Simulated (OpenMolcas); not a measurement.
# Pa⁴⁺ among point charges: CASSCF and CASPT2 levels and susceptibility

Aim: the splitting of the states of Pa⁴⁺ in the field of 8 point charges, its lowest levels with spin-orbit coupling and its magnetic susceptibility.

Program: OpenMolcas 26.06. Level of theory: state-averaged CASSCF and CASPT2, spin-orbit coupling by RASSI with atomic mean-field integrals. These are calculated values, not measurements, unless marked.

### Step 1. What is computed

| Item | Value |
| --- | --- |
| Species | Pa⁴⁺ (protactinium, Z = 91, 87 electrons) |
| Basis | ANO-RCC-VTZP [9s8p6d4f2g1h], 120 functions |
| Scalar Hamiltonian | DKH2, point nucleus |
| Inactive shells | 1s 2s 2p 3s 3p 3d 4s 4p 4d 4f 5s 5p 5d 6s 6p |
| Active space | 1 electron in 7 orbitals (5f) |
| Some configurations of this space | 5f |
| Orbitals | optimised for the highest spin of each parity, averaged over all roots |

Outer shells as boxes (Hund's rule):

5f
```
5f [↑ ][  ][  ][  ][  ][  ][  ]
```

The ion sits among 8 point charges of -2 e arranged as a cube (Oh), 2.92 Å from the ion.

Each step is its own input file, run in one work folder so that later steps find the files of earlier ones. Labels, J, g values, rates, χT and fits are worked out afterwards by a script from the matrices that RASSI stores. The input lists half of the charges; inversion (Group=XYZ) makes the rest.

### Step 2. GATEWAY and SEWARD: basis and integrals

a.inp

```
&GATEWAY
Coord
1

Pa 0.0 0.0 0.0
Basis=ANO-RCC-VTZP
Group=XYZ
NoMove
AngMom=0.0 0.0 0.0
AMFI
XField
4 Angstrom 0
1.685863 1.685863 1.685863 -2.000000
1.685863 1.685863 -1.685863 -2.000000
1.685863 -1.685863 1.685863 -2.000000
1.685863 -1.685863 -1.685863 -2.000000
&SEWARD
```

Launch:

```console
> OMP_NUM_THREADS=1 MOLCAS_MEM=2252 MOLCAS_PROJECT=a pymolcas a.inp > a.log
```

Output:

```text
Basis set label: PA.ANO-RCC...9S8P6D4F2G1H.

      Electronic valence basis set:
      ------------------
      Associated Effective Charge  91.000000 au
      Associated Actual Charge     91.000000 au
      Nuclear Model: Point charge

      Shell  nPrim  nBasis  Cartesian Spherical Contaminant
         s      27       9        X
         p      24       8        X
         d      18       6                 X
         f      14       4                 X
         g       6       2                 X
         h       3       1                 X
                  Relativistic Douglas-Kroll-Hess integrals:
                    - DKH order of Hamiltonian: 2
                    - DKH order of Properties : 0
                  Atomic mean-field integrals
```

### Step 3. CASSCF: doublets of odd parity, 7 roots

a.inp

```
&RASSCF
FileOrb=start.orb
Symmetry=2
Spin=2
nActEl=1 0 0
Inactive=21 22
Ras2=0 7
CIRoot=7 7 1
SDav=7
CIMx=300
Iter=120 100
PrWF=0.3
OrbListing=Nothing
MaxOrb=0
>>> COPY $Project.JobIph JOB001
```

Launch:

```console
> OMP_NUM_THREADS=1 MOLCAS_MEM=2252 MOLCAS_PROJECT=a pymolcas a.inp > a.log
```

start.orb holds the contracted functions of the basis, ordered by shell, or the orbitals of the step before.

Output, shortened:

```text
[...]
      Number of active orbitals                  7
[...]
      Spin quantum number                      0.5
[...]
      Active orbitals                            0   7
[...]
      Number of CSFs                             7
      Number of root(s) required                 7
[...]
      Convergence after  9 iterations
[...]
      Natural orbitals and occupation numbers for root  1
      sym 2:   0.000000   0.000000   0.000000  -0.000000   0.000000   0.000000   1.000000
      Natural orbitals and occupation numbers for root  2
      sym 2:   1.000000   0.000000   0.000000  -0.000000  -0.000000  -0.000000  -0.000000
      Natural orbitals and occupation numbers for root  3
      sym 2:   0.000000   0.000000   0.000000   1.000000  -0.000000  -0.000000  -0.000000
::    RASSCF root number  1 Total energy: -27187.02811911
::    RASSCF root number  2 Total energy: -27187.02811911
::    RASSCF root number  3 Total energy: -27187.02811911
::    RASSCF root number  4 Total energy: -27187.02631879
::    RASSCF root number  5 Total energy: -27187.02631879
::    RASSCF root number  6 Total energy: -27187.02631879
::    RASSCF root number  7 Total energy: -27187.02179262
```

### Step 4. RASSI: spin-orbit coupling between the states

a.inp

```
&RASSI
NrOfJobIphs=1 7
1 2 3 4 5 6 7
IphNames
JOB001
EJob
SpinOrbit
DIPRint=1.0
SOCoupling=1000.0
Subsets=2
Property=9
'ANGMOM' 1 'ANGMOM' 2 'ANGMOM' 3 'MLTPL  1' 1 'MLTPL  1' 2 'MLTPL  1' 3
'AMFI' 1 'AMFI' 2 'AMFI' 3
SOProperty=3
'ANGMOM' 1 'ANGMOM' 2 'ANGMOM' 3
```

Output, shortened:

```text
SPIN-FREE ENERGIES:
  (Shifted by EMIN (a.u.) =     -27187.0281191072)
 SF State       Relative EMIN(au)   Rel lowest level(eV)    D:o, cm**(-1)      L_eff
     1             0.0000000000        0.0000000000              0.0000         3.0
     2             0.0000000000        0.0000000000              0.0000         3.0
     3             0.0000000000        0.0000000000              0.0000         3.0
     4             0.0018003177        0.0489891403            395.1241         3.0
     5             0.0018003177        0.0489891403            395.1241         3.0
     6             0.0018003177        0.0489891403            395.1241         3.0
     7             0.0063264836        0.1721523886           1388.5027         3.0
     Dipole printing threshold changed to   1.00000000E+00
Eigenvalues of complex Hamiltonian:
   -----------------------------------
  (Shifted by EMIN (a.u.) =     -27187.0281191072)
 SO State       Relative EMIN(au)   Rel lowest level(eV)    D:o, cm**(-1)     J-value
     1            -0.0159460320        0.0000000009              0.0000         2.3
     2            -0.0159460320        0.0000000009              0.0000         2.3
     3            -0.0159460321        0.0000000000              0.0000         1.5
     4            -0.0159460321        0.0000000000              0.0000         1.5
     5            -0.0131100479        0.0771710596            622.4266         2.0
     6            -0.0131100479        0.0771710596            622.4266         2.0
     7             0.0123843198        0.7709081485           6217.7935         2.8
     8             0.0123843198        0.7709081485           6217.7935         2.8
     9             0.0136308961        0.8048292177           6491.3854         2.6
    10             0.0136308961        0.8048292177           6491.3854         2.6
    11             0.0136308962        0.8048292184           6491.3854         3.0
[...]
```

Time for these steps: 3.6 s (1 thread, shared host).

States without spin-orbit coupling:

| state | degeneracy | E (cm-1) | free-ion L (%) |
| --- | --- | --- | --- |
| 2T1 | 3 | 0 | F (100) |
| 2T2 | 3 | 395 | F (100) |
| 2A2 | 1 | 1389 | F (100) |

With spin-orbit coupling:

```
E (cm-1)  Degeneracy  Label  2S+1     J  abs mJ (%)               g
     0.0           4     Γ8     2  2.50    1/2 (50)                
   622.4           2     Γ7     2  2.51    3/2 (83)  1.50 1.50 1.50
    6218           2     Γ6     2  3.50    1/2 (58)  2.67 2.67 2.67
    6491           4     Γ8     2  3.50    3/2 (37)                
    7249           2     Γ7     2  3.49    5/2 (75)  3.50 3.50 3.50
```

Principal g values are given for doublets only; a zero marks a field direction without first-order Zeeman splitting.

Powder χT (cm³ K/mol): 0.49 at 2 K, 0.49 at 5 K, 0.49 at 10 K, 0.50 at 20 K, 0.52 at 50 K, 0.56 at 100 K, 0.59 at 150 K, 0.62 at 200 K, 0.65 at 250 K, 0.67 at 300 K.

Stevens parameters of the J = 5/2 multiplet, 622 cm⁻¹ wide (cm⁻¹): B40 = -1.726e+00, B44 = -8.664e+00.

Orbitals of the lowest block (energies include the constant potential of the surroundings):

| shell | space | energy (hartree) | mean occupation | ⟨r²⟩ (bohr²) |
| --- | --- | --- | --- | --- |
| 1s | inactive | -4148.0191 | 2.000 | 0.000241 |
| 2s | inactive | -778.6275 | 2.000 | 0.00396 |
| 2p | inactive | -655.3265 | 6.000 | 0.00350 |
| 3s | inactive | -197.8650 | 2.000 | 0.0258 |
| 3p | inactive | -162.8573 | 6.000 | 0.0273 |
| 3d | inactive | -129.3174 | 10.000 | 0.0230 |
| 4s | inactive | -50.5899 | 2.000 | 0.120 |
| 4p | inactive | -38.8931 | 6.000 | 0.138 |
| 4d | inactive | -26.0569 | 10.000 | 0.152 |
| 4f | inactive | -12.6006 | 14.000 | 0.153 |
| 5s | inactive | -10.4821 | 2.000 | 0.527 |
| 5p | inactive | -6.7607 | 6.000 | 0.658 |
| 5d | inactive | -2.4015 | 10.000 | 0.927 |
| 5f | RAS2 |  | 1.000 | 2.25 |
| 6s | inactive | -0.4516 | 2.000 | 2.53 |
| 6p | inactive | 0.5994 | 6.000 | 3.49 |

### Step 5. CASPT2: IPEA 0.25, imaginary shift 0.1 (closed shells correlated: 6s 6p)

a.inp

```
>>> COPY JOB001 $Project.JobIph
&CASPT2
Multistate=7 1 2 3 4 5 6 7
NoMult
Frozen=20 19
IPEA=0.25
Imaginary=0.1
MaxIter=60
WThr=0.0 0.3 0.05
PrWF=0.5
NoMix
```

Output:

```text
Orbital specifications:
      -----------------------

      Symmetry species                           1   2
                                                ag  au
      Frozen orbitals                           20  19
      Inactive orbitals                          1   3
      Active orbitals                            0   7
      Secondary orbitals                        36  34
      Deleted orbitals                           0   0
      Number of basis functions                 57  63
Type of calculation                        SS-CASPT2
      Fock operator                              state-specific
      IPEA shift                                 0.25
      Real shift                                 0.00
      Imaginary shift                            0.10
      The input orbitals will be transformed to quasi-canonical
Reference energy:      -27187.0281191072
      E2 (Non-variational):      -0.1973423778
      Shift correction:          -0.0001681316
      E2 (Variational):          -0.1975105093
      Total energy:          -27187.2256296165
      Residual norm:              0.0000001945
      Reference weight:           0.94966
      Contributions to the CASPT2 correlation energy
      Active & Virtual Only:         -0.0000000001
      One Inactive Excited:          -0.0456313251
      Two Inactive Excited:          -0.1517110526
Reference energy:      -27187.0281191071
      E2 (Non-variational):      -0.1972513288
      Shift correction:          -0.0001669501
      E2 (Variational):          -0.1974182789
      Total energy:          -27187.2255373860
      Residual norm:              0.0000001883
      Reference weight:           0.94975
      Contributions to the CASPT2 correlation energy
      Active & Virtual Only:         -0.0000000001
      One Inactive Excited:          -0.0455205181
      Two Inactive Excited:          -0.1517308106
::    CASPT2 Root  1     Total energy: -27187.22562962
::    CASPT2 Root  2     Total energy: -27187.22553739
::    CASPT2 Root  3     Total energy: -27187.22553835
::    CASPT2 Root  4     Total energy: -27187.22356973
::    CASPT2 Root  5     Total energy: -27187.22372202
::    CASPT2 Root  6     Total energy: -27187.22369590
::    CASPT2 Root  7     Total energy: -27187.21755222
```

This run: 3.8 s of run time, 1 thread, shared host.

SS-CASPT2: lowest energy less the reference's lowest, -0.1974 hartree; reference weights 0.950 to 0.951.

Spin-free states, with their symmetry labels:

| state | degeneracy | E (cm-1) | free-ion L (%) |
| --- | --- | --- | --- |
| 2T1 | 3 | 0 | F (100) |
| 2T2 | 3 | 418 | F (100) |
| 2A2 | 1 | 1759 | F (100) |

With spin-orbit coupling:

```csv
E (cm-1),Degeneracy,Label,2S+1,J,abs mJ (%),g
0,4,Γ8,2,2.50,1/2 (50),
760,2,Γ7,2,2.51,3/2 (83),1.51 1.51 1.51
6210,2,Γ6,2,3.50,1/2 (58),2.67 2.67 2.67
6500,4,Γ8,2,3.50,3/2 (37),
7490,2,Γ7,2,3.49,5/2 (74),3.51 3.51 3.51
```

Powder χT (cm³ K/mol): 0.49 at 2 K, 0.49 at 5 K, 0.49 at 10 K, 0.50 at 20 K, 0.52 at 50 K, 0.54 at 100 K, 0.57 at 150 K, 0.60 at 200 K, 0.63 at 250 K, 0.65 at 300 K.

### Step 6. The methods side by side

A. CASSCF
B. SS-CASPT2, IPEA 0.25, imaginary shift 0.1 (closed shells correlated: 6s 6p)

| method | ground state | first state of that spin (cm-1) | first gap with spin-orbit (cm-1) | χT at 300 K |
| --- | --- | --- | --- | --- |
| A | 2T1 | 2T2 395.1 | 622.4 | 0.67 |
| B | 2T1 | 2T2 418.3 | 757.7 | 0.65 |

### Step 7. What came out

```
                                            quantity                                                                        value
                                              method  SS-CASPT2, IPEA 0.25, imaginary shift 0.1 (closed shells correlated: 6s 6p)
                              spin-free ground state                                              2T1, 3-fold in its orbital part
first state of the same spin within the active space                                                              2T2 at 418 cm⁻¹
                                        lowest level                                                                    4-fold Γ8
                                          next level                                                                   757.7 cm⁻¹
                                         χT at 300 K                                                               0.65 cm³ K/mol
                           effective moment at 300 K                                                                      2.28 μB
```

Cost by method:

| method | time of its own steps | time with the reference |
| --- | --- | --- |
| A. CASSCF | 3.6 s | 3.6 s |
| B. SS-CASPT2, IPEA 0.25, imaginary shift 0.1, +6s 6p | 3.8 s | 7.4 s |

Times are of one thread on a shared host.

The spin-free ground state (2T1) comes to 100 % from free-ion F terms and keeps the highest spin of the shell. CASPT2 does not keep the components of a term degenerate, and the means are used. This is an electrostatic model: the charges have no orbitals.

Time and hardware: of two timed runs behind this, the shorter took 3.6 s of wall time and the longer 3.8 s, on one thread (processor not recorded).
